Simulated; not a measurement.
# Be5C3N: one candidate of a structure search, part 3 of 4

The task: take a trial cell of Be5C3N to zero force and stress.

DFT PBE, scalar-relativistic, plane waves, PAW. The steps go on from the part before.

## Step 5: Spin check on a coarse mesh

Input file input.yaml:

```yaml
crystal:
  lattice:
    - [6.0081531623, 0.0, 0.0]
    - [-3.0040765812, 5.2032132684, 0.0]
    - [0.0, 0.0, 2.1650082924]
  atoms:
    - { symbol: Be, position: [0.2244637446, 0.0, 0.0] }
    - { symbol: Be, position: [0.0, 0.2244637446, 0.0] }
    - { symbol: Be, position: [0.6666666667, 0.3333333333, 0.0] }
    - { symbol: Be, position: [0.3333333333, 0.6666666667, 0.0] }
    - { symbol: Be, position: [0.7755362554, 0.7755362554, 0.0] }
    - { symbol: C, position: [0.4727626827, 0.0, 0.5], spin: 1.0 }
    - { symbol: C, position: [0.5272373173, 0.5272373173, 0.5], spin: 1.0 }
    - { symbol: C, position: [0.0, 0.4727626827, 0.5], spin: 1.0 }
    - { symbol: "N", position: [0.0, 0.0, 0.5], spin: 1.0 }
basis:
  ecutwfc: 420
kpoints:
  mp_grid: { grid: [3, 3, 8] }
hamiltonian:
  xc: pbe
scf:
  occupations: { method: gaussian, width: 0.1 }
  lower_state_search: "off"
output:
  forces: true
  stress: true
  eigenvalues: true
  populations: true
magnetization:
  spin_polarized: true
```

Started as:

```console
> dft run input.yaml --threads 1 --pin off --max-ram 2560MiB --backend cpu --events-out ev --progress --plain --runs-dir out
```

The log of the run (excerpt; [...] marks lines left out):

```text
[...]
SCF converged after 18 iterations
Magnetization: 0.0000 μB (13.5000 up, 13.5000 down)
Absolute magnetization: 0.0000 μB (∫|ρ↑−ρ↓|, with the PAW one-centre terms)
Spin contamination: 0.0000 ħ² per cell (⟨S²⟩ above its minimum at these occupations)
[...]
Free energy (F): -1594.263967 eV
[...]
E sigma→0 (E₀):  -1594.253875 eV
Entropy (-TS):   -0.020183 eV (-2.243 meV/atom)
Fermi energy:    8.600721 eV
[...]
[... band rows left out ...]
[...]
--- Löwdin populations: 9 sites ---
  site symbol       q [e]    m [muB]
     0     Be      0.4785     0.0000
     1     Be      0.4785     0.0000
     2     Be      0.5211    -0.0000
     3     Be      0.5211    -0.0000
     4     Be      0.4785     0.0000
     5      C      5.4785     0.0000
     6      C      5.4785     0.0000
     7      C      5.4785     0.0000
     8      N      6.6836     0.0000
  spilling = 0.051976 (of n_electrons = 27.000000)
```

Run time: 5.2 s. Hardware: 1 thread of Intel Xeon 6975P-C (Granite Rapids), shared host; peak memory 0.34 GiB.

Per atom:

```tsv
atom	Löwdin electrons
Be1	0.48
Be2	0.48
Be3	0.52
Be4	0.52
Be5	0.48
C6	5.48
C7	5.48
C8	5.48
N9	6.68
```

The Löwdin counts miss 1.40 of the 27 electrons, which the atomic orbitals do not span, so they are no charges.

The same cell is solved with trial moments on C and N. The largest site moment that stays is 0.00 μB and the cell's total 0.00 μB. The workflow keeps spin only above 0.25 μB on a site, so the next run goes without spin.

## Step 6: Final relaxation

The end of the coarse run is made exact in the group found at a tolerance of 0.06 Å and reduced to its primitive cell.

Input file input.yaml:

```yaml
crystal:
  lattice:
    - [6.0081531623, 0.0, 0.0]
    - [-3.0040765812, 5.2032132684, 0.0]
    - [0.0, 0.0, 2.1650082924]
  atoms:
    - { symbol: Be, position: [0.2244637446, 0.0, 0.0] }
    - { symbol: Be, position: [0.0, 0.2244637446, 0.0] }
    - { symbol: Be, position: [0.6666666667, 0.3333333333, 0.0] }
    - { symbol: Be, position: [0.3333333333, 0.6666666667, 0.0] }
    - { symbol: Be, position: [0.7755362554, 0.7755362554, 0.0] }
    - { symbol: C, position: [0.4727626827, 0.0, 0.5] }
    - { symbol: C, position: [0.5272373173, 0.5272373173, 0.5] }
    - { symbol: C, position: [0.0, 0.4727626827, 0.5] }
    - { symbol: "N", position: [0.0, 0.0, 0.5] }
basis:
  ecutwfc: 420
kpoints:
  mp_grid: { grid: [6, 6, 18] }
hamiltonian:
  xc: pbe
scf:
  occupations: { method: gaussian, width: 0.1 }
output:
  forces: true
  stress: true
  eigenvalues: true
  write_density: true
  write_potential: true
  elf: true
  volumetric_format: npy
relax:
  adjacent_minimum: "off"
  f_tol: 0.01
  max_steps: 80
  cell: { stress_tol: 0.05 }
```

Started as:

```console
> dft run input.yaml --threads 1 --pin off --max-ram 2560MiB --backend cpu --events-out ev --progress --plain --runs-dir out
```

The log of the run:

```text
Warning: RAYON_NUM_THREADS=1 ignored (pool sized by the plan → 1); use --threads N
Engine: dft, x86_64-unknown-linux-gnu
Pseudopotentials: kind: paw
Pseudopotential: Be, paw, valence charge 2, recommended cutoff 420 eV (normal), Be.paw
Pseudopotential: C, paw, valence charge 4, recommended cutoff 420 eV (normal), C.paw
Pseudopotential: N, paw, valence charge 5, recommended cutoff 420 eV (normal), N.paw
Functional definition: PBE
  parameter kappa = 0.804
  parameter beta = 0.06672455060314922
  exchange = pbe_x(kappa = kappa, mu = beta*pi^2/3)
  correlation = pbe_c(beta = beta)
Crystal: 9 atoms, lattice volume = 67.682 Å³
Basis set: ecut = 420 eV, 1345 PW (Γ), exchange–correlation on 90×90×30 points (8 copies of the dense FFT grid, shifted against one another)
Bands: 23, of which v1, the nominal top of the filled ones, is band 14 counted from 1 (13 counted from 0)
Symmetry: 12 space group operations
Space group: P-62m (ITA 189), of the structure as read, at distance tolerance 4.1e-5 Å
k-points: 70 of 648 (time reversal used)
Non-local potential: Be, projectors of the file, l = 0: 2, l = 1: 2, l = 2: 1
Non-local potential: C, projectors of the file, l = 0: 2, l = 1: 2, l = 2: 1
Non-local potential: N, projectors of the file, l = 0: 2, l = 1: 2, l = 2: 1
PAW form: soft (Blöchl's): semilocal exchange-correlation on the pseudo side does not see the compensation charge
PAW one-centre angular grid: Be, 110 points (default); XC on 64 Gauss nodes
PAW one-centre angular grid: C, 110 points (default); XC on 64 Gauss nodes
PAW one-centre angular grid: N, 110 points (default); XC on 64 Gauss nodes
Initial density: superposition of atomic densities (neutral atoms: chi_scale 0, normalization atom), corrected by the library's trained network
Initial wavefunctions: pseudopotential atomic-orbital guess
Functional: x = pbe(κ = 0.804, μ = 0.2195149727645171), c = pbe(β = 0.06672455060314922)
SCF iter   1: F=—  HF=-1594.455564 eV  |F-HF|=—  |Δ(HF+E_count)|=         —  Δρ=6.49e-3  dr2=2.14e-2  ethr=1.77e-3  ⟨swp⟩=6.6  Hψ=9185  notcnv=0  defer=35
preconditioner: auto → Kerker (q_TF=auto, 2.341 Å⁻¹)  [metal: Δε(μ)=0.009 eV  Ē_g=11.836 eV  σ=0.100 eV  W_gap=0.05  n_scr=12 (ndim 8)  ℏωp=23.5 eV  f_vac=0.000  D(μ)=2.62/eV (n_scr^D=18)]
SCF iter   2: F=—  HF=-1594.452143 eV  |F-HF|=—  |Δ(HF+E_count)|=   3.42e-3  Δρ=3.49e-3  dr2=7.08e-3  ethr=7.92e-5  ⟨swp⟩=1.2  Hψ=2290  notcnv=0  defer=47
SCF iter   3: F=—  HF=-1594.450561 eV  |F-HF|=—  |Δ(HF+E_count)|=   1.58e-3  Δρ=6.25e-4  dr2=4.31e-4  ethr=2.62e-5  ⟨swp⟩=2.2  Hψ=2354  notcnv=0  defer=47
SCF iter   4: F=—  HF=-1594.450496 eV  |F-HF|=—  |Δ(HF+E_count)|=   6.53e-5  Δρ=2.20e-4  dr2=5.45e-5  ethr=1.60e-6  ⟨swp⟩=1.9  Hψ=2125  notcnv=0  defer=47
SCF iter   5: F=—  HF=-1594.450552 eV  |F-HF|=—  |Δ(HF+E_count)|=   5.62e-5  Δρ=4.93e-5  dr2=4.58e-6  ethr=2.02e-7  ⟨swp⟩=2.0  Hψ=2235  notcnv=0  defer=47
SCF iter   6: F=—  HF=-1594.450551 eV  |F-HF|=—  |Δ(HF+E_count)|=   1.01e-6  Δρ=1.68e-5  dr2=3.37e-7  ethr=1.70e-8  ⟨swp⟩=2.5  Hψ=2113  notcnv=0  defer=47
SCF iter   7: F=-1594.450551 eV  HF=-1594.450551 eV  |F-HF|=8.40e-9  |Δ(HF+E_count)|=   8.42e-8  Δρ=4.42e-6  dr2=1.87e-8  ethr=3.70e-10  ⟨swp⟩=12.0  Hψ=10329  notcnv=0
SCF 1 converged in 7 iterations: F = -1594.450551 eV  dr2 = 1.87e-8
relax step   1: F+E_penalty+E_count = -1594.45055121 eV  Δ(F+E_penalty+E_count) = +0.000e0 eV  max|allowed force component| = 6.394e-2 eV/Å  Δτ_max = 0.0000 Å  P = +0.073 GPa  Ω = 67.682 Å³  (7 SCF iters, dr2 threshold 1.00e-7 eV, accepted)
Crystal: 9 atoms, lattice volume = 67.693 Å³
Initial density: handed on by an earlier stage of this run
Initial wavefunctions: those handed on with the density
iter 1 solved again at ethr=8.35e-8 eV; its pass at ethr=3.10e-3 eV (dr2=2.25e-5 eV) is discarded
SCF iter   1: F=—  HF=-1594.450881 eV  |F-HF|=—  |Δ(HF+E_count)|=         —  Δρ=2.39e-4  dr2=1.98e-5  ethr=8.35e-8  ⟨swp⟩=2.3  Hψ=8381  notcnv=0
preconditioner: auto → Kerker (q_TF=auto, 2.341 Å⁻¹)  [metal: Δε(μ)=0.005 eV  Ē_g=11.828 eV  σ=0.100 eV  W_gap=0.03  n_scr=12 (ndim 8)  ℏωp=23.5 eV  f_vac=0.000  D(μ)=2.71/eV (n_scr^D=18)]
SCF iter   2: F=—  HF=-1594.450951 eV  |F-HF|=—  |Δ(HF+E_count)|=   7.03e-5  Δρ=1.33e-4  dr2=7.00e-6  ethr=7.33e-8  ⟨swp⟩=1.0  Hψ=1610  notcnv=0
iter 3 did not close the SCF: its close was put off for the readings that it lacked (scf_convergence_deferred on its scf_iter line)
SCF iter   3: F=-1594.450950 eV  HF=-1594.450950 eV  |F-HF|=8.11e-8  |Δ(HF+E_count)|=   1.16e-6  Δρ=1.43e-5  dr2=1.84e-7  ethr=2.59e-8  ⟨swp⟩=1.8  Hψ=2302  notcnv=0
iter 4 did not close the SCF: its close was put off for the readings that it lacked (scf_convergence_deferred on its scf_iter line)
SCF iter   4: F=-1594.450950 eV  HF=-1594.450950 eV  |F-HF|=1.95e-8  |Δ(HF+E_count)|=   2.36e-8  Δρ=3.60e-6  dr2=2.38e-8  ethr=6.82e-10  ⟨swp⟩=1.7  Hψ=2221  notcnv=0
iter 5 did not close the SCF: its close was put off for the readings that it lacked (scf_convergence_deferred on its scf_iter line)
SCF iter   5: F=-1594.450950 eV  HF=-1594.450950 eV  |F-HF|=1.96e-9  |Δ(HF+E_count)|=   5.48e-9  Δρ=1.19e-6  dr2=2.58e-9  ethr=8.83e-11  ⟨swp⟩=2.0  Hψ=2141  notcnv=0
SCF iter   6: F=-1594.450950 eV  HF=-1594.450950 eV  |F-HF|=1.07e-10  |Δ(HF+E_count)|=  7.07e-10  Δρ=2.68e-7  dr2=1.44e-10  ethr=9.56e-12  ⟨swp⟩=4.1  Hψ=7048  notcnv=0
SCF 2 converged in 6 iterations: F = -1594.450950 eV  dr2 = 1.44e-10
relax step   2: F+E_penalty+E_count = -1594.45095004 eV  Δ(F+E_penalty+E_count) = -3.988e-4 eV  max|allowed force component| = 2.529e-2 eV/Å  Δτ_max = 0.0014 Å  P = +0.058 GPa  Ω = 67.693 Å³  energy of the carried Pulay correction = -2.545e-5 eV  (6 SCF iters, dr2 threshold 9.00e-7 eV, accepted)
Crystal: 9 atoms, lattice volume = 67.718 Å³
iter 1 solved again at ethr=4.21e-8 eV; its pass at ethr=3.10e-3 eV (dr2=1.14e-5 eV) is discarded
SCF iter   1: F=—  HF=-1594.450863 eV  |F-HF|=—  |Δ(HF+E_count)|=         —  Δρ=1.21e-4  dr2=1.14e-5  ethr=4.21e-8  ⟨swp⟩=2.4  Hψ=8108  notcnv=0
preconditioner: auto → Kerker (q_TF=auto, 2.341 Å⁻¹)  [metal: Δε(μ)=0.007 eV  Ē_g=11.827 eV  σ=0.100 eV  W_gap=0.04  n_scr=12 (ndim 8)  ℏωp=23.4 eV  f_vac=0.000  D(μ)=2.72/eV (n_scr^D=18)]
SCF iter   2: F=—  HF=-1594.450935 eV  |F-HF|=—  |Δ(HF+E_count)|=   7.15e-5  Δρ=6.19e-5  dr2=3.32e-6  ethr=4.21e-8  ⟨swp⟩=1.4  Hψ=1910  notcnv=0
SCF iter   3: F=—  HF=-1594.450934 eV  |F-HF|=—  |Δ(HF+E_count)|=   1.09e-6  Δρ=9.58e-6  dr2=6.49e-8  ethr=1.23e-8  ⟨swp⟩=2.3  Hψ=2268  notcnv=0
iter 4 did not close the SCF: its close was put off for the readings that it lacked (scf_convergence_deferred on its scf_iter line)
SCF iter   4: F=-1594.450934 eV  HF=-1594.450934 eV  |F-HF|=6.02e-10  |Δ(HF+E_count)|=   7.39e-9  Δρ=2.33e-6  dr2=4.14e-9  ethr=2.40e-10  ⟨swp⟩=2.1  Hψ=2385  notcnv=0
iter 5 did not close the SCF: its close was put off for the readings that it lacked (scf_convergence_deferred on its scf_iter line)
SCF iter   5: F=-1594.450934 eV  HF=-1594.450934 eV  |F-HF|=4.55e-13  |Δ(HF+E_count)|=  2.39e-11  Δρ=5.09e-7  dr2=2.03e-10  ethr=1.53e-11  ⟨swp⟩=2.0  Hψ=2547  notcnv=0
SCF iter   6: F=-1594.450934 eV  HF=-1594.450934 eV  |F-HF|=1.36e-12  |Δ(HF+E_count)|=  3.68e-11  Δρ=9.60e-8  dr2=9.22e-12  ethr=1.00e-12  ⟨swp⟩=3.3  Hψ=6388  notcnv=0
SCF 3 converged in 6 iterations: F = -1594.450934 eV  dr2 = 9.22e-12
relax step   3: F+E_penalty+E_count = -1594.45093379 eV  Δ(F+E_penalty+E_count) = +1.625e-5 eV  max|allowed force component| = 4.676e-3 eV/Å  Δτ_max = 0.0007 Å  P = -0.010 GPa  Ω = 67.718 Å³  energy of the carried Pulay correction = -8.110e-5 eV  (6 SCF iters, accepted)
Initial wavefunctions: pseudopotential atomic-orbital guess (no wavefunctions were taken with the density)
iter 1 solved again at ethr=9.46e-7 eV; its pass at ethr=3.10e-3 eV (dr2=2.55e-4 eV) is discarded
SCF iter   1: F=—  HF=-1594.450909 eV  |F-HF|=—  |Δ(HF+E_count)|=         —  Δρ=7.04e-6  dr2=6.06e-9  ethr=9.46e-7  ⟨swp⟩=2.3  Hψ=12466  notcnv=0
eigensolver tolerance schedule: the retry pair's looser diagonalisation over-reported the residual by 42128.60 of it (diagonalisation noise at an unbounded share of the residual, at the tolerance the schedule requests for it); recorded, not acted on — ethr = c·dr2/N_el stays at c = 1.0e-1
SCF iter   2: F=—  HF=-1594.450983 eV  |F-HF|=—  |Δ(HF+E_count)|=   7.44e-5  Δρ=3.63e-6  dr2=1.48e-9  ethr=2.25e-11  ⟨swp⟩=3.1  Hψ=3473  notcnv=0
SCF iter   3: F=—  HF=-1594.450983 eV  |F-HF|=—  |Δ(HF+E_count)|=   3.22e-9  Δρ=1.84e-6  dr2=3.77e-10  ethr=5.47e-12  ⟨swp⟩=1.8  Hψ=2236  notcnv=0
iter 4 did not close the SCF: its close was put off for the readings that it lacked (scf_convergence_deferred on its scf_iter line)
SCF iter   4: F=-1594.450983 eV  HF=-1594.450983 eV  |F-HF|=0.00e0  |Δ(HF+E_count)|=   1.11e-9  Δρ=7.01e-8  dr2=1.79e-12  ethr=1.40e-12  ⟨swp⟩=2.1  Hψ=2481  notcnv=0
iter 5 did not close the SCF: its close was put off for the readings that it lacked (scf_convergence_deferred on its scf_iter line)
SCF iter   5: F=-1594.450983 eV  HF=-1594.450983 eV  |F-HF|=0.00e0  |Δ(HF+E_count)|=    0.00e0  Δρ=1.62e-8  dr2=1.99e-13  ethr=1.00e-12  ⟨swp⟩=1.0  Hψ=1610  notcnv=0
iter 6 did not close the SCF: its close was put off for the readings that it lacked (scf_convergence_deferred on its scf_iter line)
SCF iter   6: F=-1594.450983 eV  HF=-1594.450983 eV  |F-HF|=4.55e-13  |Δ(HF+E_count)|=    0.00e0  Δρ=8.42e-9  dr2=4.11e-14  ethr=1.00e-12  ⟨swp⟩=1.0  Hψ=1610  notcnv=0
iter 7 did not close the SCF: its close was put off for the readings that it lacked (scf_convergence_deferred on its scf_iter line)
SCF iter   7: F=-1594.450983 eV  HF=-1594.450983 eV  |F-HF|=2.27e-13  |Δ(HF+E_count)|=  2.27e-13  Δρ=3.00e-9  dr2=4.50e-15  ethr=1.00e-12  ⟨swp⟩=1.0  Hψ=1610  notcnv=0
SCF iter   8: F=-1594.450983 eV  HF=-1594.450983 eV  |F-HF|=0.00e0  |Δ(HF+E_count)|=  2.27e-13  Δρ=7.10e-10  dr2=2.62e-16  ethr=1.00e-12  ⟨swp⟩=2.0  Hψ=3978  notcnv=0
SCF 4 converged in 8 iterations: F = -1594.450983 eV  dr2 = 2.62e-16
relax step   4: F+E_penalty+E_count = -1594.45098307 eV  Δ(F+E_penalty+E_count) = -4.928e-5 eV  max|allowed force component| = 4.669e-3 eV/Å  Δτ_max = 0.0000 Å  P = -0.008 GPa  Ω = 67.718 Å³  stress off target by 4.89e-2 GPa  SCF on the basis re-selected at this cell (its energy is not comparable with the rows above)  (8 SCF iters)
basis re-selected at this cell: Δ(F+E_penalty+E_count) = -4.928e-5 eV, ΔP = +0.002 GPa vs the last step (what re-selecting the basis moved, of the pressure what is left beyond the Pulay correction that the steps carried, after the strain that the cell walked since its last selection, with what the two solves' SCF thresholds leave and, on support functions, any second-order correction that the steps lacked; it is no measure of the basis error at this ecutwfc). This SCF's stress stands 4.89e-2 GPa from its target on what of the cell is left free (relax.cell.stress_tol is 5.00e-2 GPa) and its largest allowed force component is 4.67e-3 eV/Å (relax.f_tol is 1.00e-2 eV/Å): within both
SCF converged after 8 iterations
Free energy (F): -1594.450983 eV
Harris-Foulkes:  -1594.450983 eV  (|F-HF|=0.00e0)
Internal energy: -1594.437379 eV  (E = F + TS)
E sigma→0 (E₀):  -1594.444181 eV
Entropy (-TS):   -0.013604 eV (-1.512 meV/atom)
Fermi energy:    8.592356 eV
--- Per-component energies (eV) ---
  E_band       = 51.188586
  E_kinetic    = 492.729741
  E_local      = -503.074774  (includes V_loc(G=0)·N_el)
  E_nonlocal   = 150.442132
  E_hartree    = 155.678618
  E_xc         = -301.861760
  E_vxc        = -357.501253  (∫ρ·V_xc dr)
  E_paw        = -720.007451  (= ΣΔE_a)
  E_vpaw       = -42.764608  (= ΣTr[D̂ρ^β])
  E_aug_tail   = 0.000112  (compensation charges beyond the density's cutoff)
  E_ewald      = -868.343997
  E_smearing   = -0.013604  (= −TS)
  E_closure    = -0.000000  (closes the sum)
  Σ components = -1594.450983   (vs F -1594.450983, Δ=0.00e0)
--- Forces (eV/Å), atoms counted from 1 ---
  atom   1  Be    -0.00466924    -0.00000000    -0.00000000
  atom   2  Be     0.00233462    -0.00404368    -0.00000000
  atom   3  Be     0.00000000     0.00000000    -0.00000000
  atom   4  Be    -0.00000000    -0.00000000     0.00000000
  atom   5  Be     0.00233462     0.00404368     0.00000000
  atom   6  C      0.00447583     0.00000000    -0.00000000
  atom   7  C     -0.00223791    -0.00387618    -0.00000000
  atom   8  C     -0.00223791     0.00387618     0.00000000
  atom   9  N     -0.00000000     0.00000000    -0.00000000
  max |Σ_I F_I| component: 1.03e-16 eV/Å
--- Stress (GPa, compression-positive) ---
        0.012388       0.000000       0.000000
        0.000000       0.012388      -0.000000
        0.000000      -0.000000      -0.048908
  P = ⅓ Tr σ = -0.0080 GPa (-0.080 kbar)
--- Band table (eV; the first three rows and the last of 70) ---
  k-point 0: bands = ["-9.8242", "-5.8241", "-4.1424", "-4.1424", "0.1313", "0.1313", "0.4322", "4.0908", "4.0908", "6.2803", "6.8754", "6.8754", "9.2435", "11.0057", "11.0057", "12.6815", "13.6222", "14.1986", "14.8652", "14.8652", "16.3284", "16.3284", "16.4734"]
  k-point 1: bands = ["-9.7558", "-5.7473", "-4.0664", "-4.0664", "0.1971", "0.1971", "0.4990", "4.1663", "4.1663", "6.3163", "6.9480", "6.9480", "8.8902", "11.0714", "11.0714", "12.7334", "13.3507", "14.0290", "14.4261", "14.4261", "16.3998", "16.3998", "16.4894"]
  k-point 2: bands = ["-9.5519", "-5.5171", "-3.8390", "-3.8390", "0.3914", "0.3914", "0.6974", "4.3917", "4.3917", "6.3708", "7.1631", "7.1631", "8.0028", "11.2596", "11.2596", "12.2073", "12.9294", "13.3269", "13.3269", "13.9988", "16.4984", "16.5144", "16.5144"]
  k-point 69: bands = ["-5.9619", "-0.9649", "-0.3797", "-0.3797", "1.6634", "2.0054", "2.0054", "2.5524", "3.8413", "3.8413", "6.6570", "6.6570", "7.8647", "9.3085", "9.3085", "9.7471", "10.9923", "10.9923", "13.4204", "13.7027", "14.3191", "14.3191", "17.2055"]
--- Relaxed structure (3 steps of the walk, 3 accepted, 1 SCFs on fresh bases) ---
  F+E_penalty+E_count = -1594.45098307 eV   max|allowed force component| = 4.669e-3 eV/Å   (the final SCF, on the basis selected at the relaxed cell)
  cell:  # Å, volume = 67.7185 Å³
    - [6.005253235250507, 2.8853498464874518e-11, 1.1398827572542972e-19]
    - [-3.0026266176502414, 5.200701857871199, -5.699413786318928e-20]
    - [4.107511168822744e-20, -4.2631578418638784e-35, 2.1682730970738615]
  atoms:
    - { symbol: Be, position: [0.2241170113484437, -2.074188768045871e-20, -1.7804750938986885e-20] }
    - { symbol: Be, position: [-4.163336342344337e-17, 0.22411701134844364, 8.902375469567559e-21] }
    - { symbol: Be, position: [0.6666666666666666, 0.33333333333333326, -1.504632769052528e-35] }
    - { symbol: Be, position: [0.3333333333333333, 0.6666666666666666, -3.7760476307468514e-36] }
    - { symbol: Be, position: [0.7758829886515561, 0.775882988651556, 8.902375469419375e-21] }
    - { symbol: C, position: [0.47266390488627996, -6.36469194786271e-21, 0.49999999999999994] }
    - { symbol: C, position: [0.52733609511372, 0.52733609511372, 0.49999999999999994] }
    - { symbol: C, position: [-3.419931689724991e-21, 0.47266390488627985, 0.49999999999999994] }
    - { symbol: N, position: [2.9584237084815154e-21, -2.604645717392435e-21, 0.49999999999999994] }
```

Run time: 22 s. Hardware: 1 thread of Intel Xeon 6975P-C (Granite Rapids), shared host; peak memory 0.42 GiB.

Step by step:

| step | energy from step 1 (eV/cell) | largest force component (eV/Å) | pressure (GPa) | volume (Å³) |
| --- | --- | --- | --- | --- |
| 1 | 0.0000 | 0.0639 | 0.07 | 67.68 |
| 2 | -0.0004 | 0.0253 | 0.06 | 67.69 |
| 3 | -0.0004 | 0.0047 | -0.01 | 67.72 |
| 4 | -0.0004 | 0.0047 | -0.01 | 67.72 |

Step 1 is the start. Step 4 repeats the geometry before it on a plane-wave basis chosen anew for that cell, so its energy need not be comparable with the rows above.

|  | before | after | change |
| --- | --- | --- | --- |
| a (Å) | 6.008 | 6.005 | 0.0 % |
| b (Å) | 6.008 | 6.005 | 0.0 % |
| c (Å) | 2.165 | 2.168 | +0.2 % |
| volume (Å³/atom) | 7.52 | 7.52 | +0.1 % |
| shortest distance (Å) | 1.729 | 1.728 | -0.1 % |
| space group (0.01 Å) | P-62m | P-62m | same |

Forces and stress were held to the start's 12 operations: a distortion of lower symmetry was not tested.

Density in a lattice plane of the grid's cell (edges 6.01 and 2.17 Å, at 1.000 of the third edge), which holds Be and C and N.

Ten even steps from ' ' (0.08 e/Å³) to '@' (3.64 e/Å³):
```
::......        ............                ....
++==--..        ..::::::::::..            ..::==
@@%%++::..    ....--====----..            ::++%%
@@@@**::..    ....--========::            ::**@@
@@%%++::..    ....--====----..            ::++%%
++==--..        ..::::::::::..            ..::==
::......        ............                ....
....                ....                      ..
```
Columns run along the first of these edges and rows up along the second, over one cell in 24 and 8 even steps from the bottom left corner. Atoms in the plane (fractional): Be at (0.22, 1.00), C at (0.47, 0.50), N at (0.00, 0.50).

ELF in the same plane.

Ten even steps from ' ' (0.00) to '@' (0.86):
```
******++::    --**##******++++==::..  ..--++++**
%%%%@@%%++::::**@@@@%%**##%%%%##--..  ::++##%%%%
--**@@@@##==++%%@@@@##::==%%@@%%++..  ::**%%@@**
  ==%%@@##==++%%@@@@++  ::##@@@@++..  ::**@@%%==
--**@@@@##==++%%@@@@##::==%%@@%%++..  ::**%%@@**
%%%%@@%%++::::**@@@@%%**##%%%%##--..  ::++##%%%%
******++::    --**##******++++==::..  ..--++++**
::::::..      ..==++====------::..    ..::::::::
```
Columns run along the first of these edges and rows up along the second, over one cell in 24 and 8 even steps from the bottom left corner. Atoms in the plane (fractional): Be at (0.22, 1.00), C at (0.47, 0.50), N at (0.00, 0.50).

Both are smooth fields of the valence electrons: close to the nuclei they are not physical.

Outside the cores ELF peaks at 0.87 beside C, off the lines to its neighbours, 0.7 Å from C; 0.85 on the N–Be line, 0.7 Å from N.

(Part 3 of 4 ends here.)
